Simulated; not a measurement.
# HfRu (Pm-3m): scan of the energy under strain

A script is to give a scan of the energy under strain; the system is HfRu (Pm-3m).

Computed with an electronic-structure code through its Python package. Level of theory: DFT LDA, plane waves, PAW.

## (1) Starting point

The structure is cubic, space group Pm-3m (No. 221). The conventional cell has a = 3.233 Å, b = 3.233 Å, c = 3.233 Å, α = 90.00°, β = 90.00°, γ = 90.00°. Hf (site symmetry m-3m) has 8 Ru at 2.80 Å as nearest neighbours. Ru (site symmetry m-3m) has 8 Hf at 2.80 Å as nearest neighbours.

No structure file is read: the coordinates are typed or built in the script.

## (2) The code

strain.py

```python
# -*- coding: utf-8 -*-
'''Energy of HfRu under shear strain, ions carried with the cell.'''

import dft
import numpy as np

vectors0 = np.array([
    [3.233, 0.0, 0.0],
    [0.0, 3.233, 0.0],
    [0.0, 0.0, 3.233],
])
sites = [
    ('Hf', (0.0, 0.0, 0.0)),
    ('Ru', (0.5, 0.5, 0.5)),
]


def make_crystal(cell):
    crystal = dft.Crystal(lattice=dft.Lattice.of(cell))
    for symbol, position in sites:
        crystal = crystal.atom(symbol, position)
    return crystal

# clamped ions: the fractional positions stay as typed
values = np.linspace(-0.03, 0.03, 7)
energies = []
for d in values:
    strain = np.array([[0, d / 2, 0], [d / 2, 0, 0], [0, 0, 0]])
    cell = vectors0 @ (np.eye(3) + strain)
    calculation = (
        make_crystal(cell).calculation()
        .occupations('gaussian', width=0.1)
        .basis(420)
        .functional(dft.Functional.LDA)
        .kpoints(11, 11, 11)
        .stress()
    )
    data = calculation.run(threads=1, pin='off').report
    energies.append(data['free_energy_ev'] / len(sites))
    s = data['stress_gpa']
    print(f'd = {d:+.4f}  stress xx yy zz xy (GPa, compression positive): {s[0][0]:8.3f} {s[1][1]:8.3f} {s[2][2]:8.3f} {s[0][1]:8.3f}')
energies = np.array(energies)

for value, e in zip(values, energies):
    print(f'strain {value:7.3f}   E - Emin = {1000 * (e - energies.min()):9.3f} meV/atom')
curvature = 2 * np.polyfit(values, energies, 3)[1]
volume = abs(np.linalg.det(vectors0)) / len(sites)
print(f'd2E/dd2 over the volume: {curvature / volume * 160.21766:.1f} GPa')
```

## (3) Launch

Run with:

```console
> python strain.py
```

Standard output:

```text
d = -0.0300  stress xx yy zz xy (GPa, compression positive):   -9.546   -9.546   -9.381    2.076
d = -0.0200  stress xx yy zz xy (GPa, compression positive):   -9.577   -9.577   -9.489    1.381
d = -0.0100  stress xx yy zz xy (GPa, compression positive):   -9.588   -9.588   -9.562    0.692
d = +0.0000  stress xx yy zz xy (GPa, compression positive):   -9.589   -9.589   -9.589    0.000
d = +0.0100  stress xx yy zz xy (GPa, compression positive):   -9.588   -9.588   -9.562   -0.692
d = +0.0200  stress xx yy zz xy (GPa, compression positive):   -9.577   -9.577   -9.489   -1.381
d = +0.0300  stress xx yy zz xy (GPa, compression positive):   -9.546   -9.546   -9.381   -2.076
strain  -0.030   E - Emin =     3.053 meV/atom
strain  -0.020   E - Emin =     1.356 meV/atom
strain  -0.010   E - Emin =     0.339 meV/atom
strain   0.000   E - Emin =     0.000 meV/atom
strain   0.010   E - Emin =     0.339 meV/atom
strain   0.020   E - Emin =     1.356 meV/atom
strain   0.030   E - Emin =     3.053 meV/atom
d2E/dd2 over the volume: 64.3 GPa
```

It took 68 s on 1 thread of Arm Neoverse V1, shared host; peak memory 0.5 GiB.

## (4) What each run gave

From the records of these 7 runs:

```tsv
run	strain	energy from run 4 (meV/atom)	pressure (GPa)	SCF cycles	CPU time (s)
1	-0.030	3.05	-9.49	7	11
2	-0.020	1.36	-9.55	7	10
3	-0.010	0.34	-9.58	7	10
4	0.000	0.00	-9.59	7	2.8
5	0.010	0.34	-9.58	7	10
6	0.020	1.36	-9.55	7	10
7	0.030	3.05	-9.49	7	10
```

Energies are free energies F = E - TS of the smeared occupations. 

## (5) What came out

| quantity | value |
| --- | --- |
| curvature under the strain | 64.3 GPa |
| runs compared | 7 |
| range of energy | 3.05 meV/atom |
| lowest point, strain | 0.000 |

In words: Against the unstrained cell the energy per atom changes by +3.05 meV at one end of the scan and +3.05 meV at the other, and its second derivative over the volume is 64.3 GPa. The curvature belongs to this strain pattern and to the cell's stress; it equals a single elastic constant only for simple patterns. In a metal a curvature from energy changes of a few meV or less hangs on mesh and smearing, in size and even in sign. Spin-orbit coupling, which matters for elements this heavy, is left out. At these settings the cell as given stands under about -9 GPa, so it isn't at this functional's equilibrium volume. The ions keep their fractional positions (clamped ions).
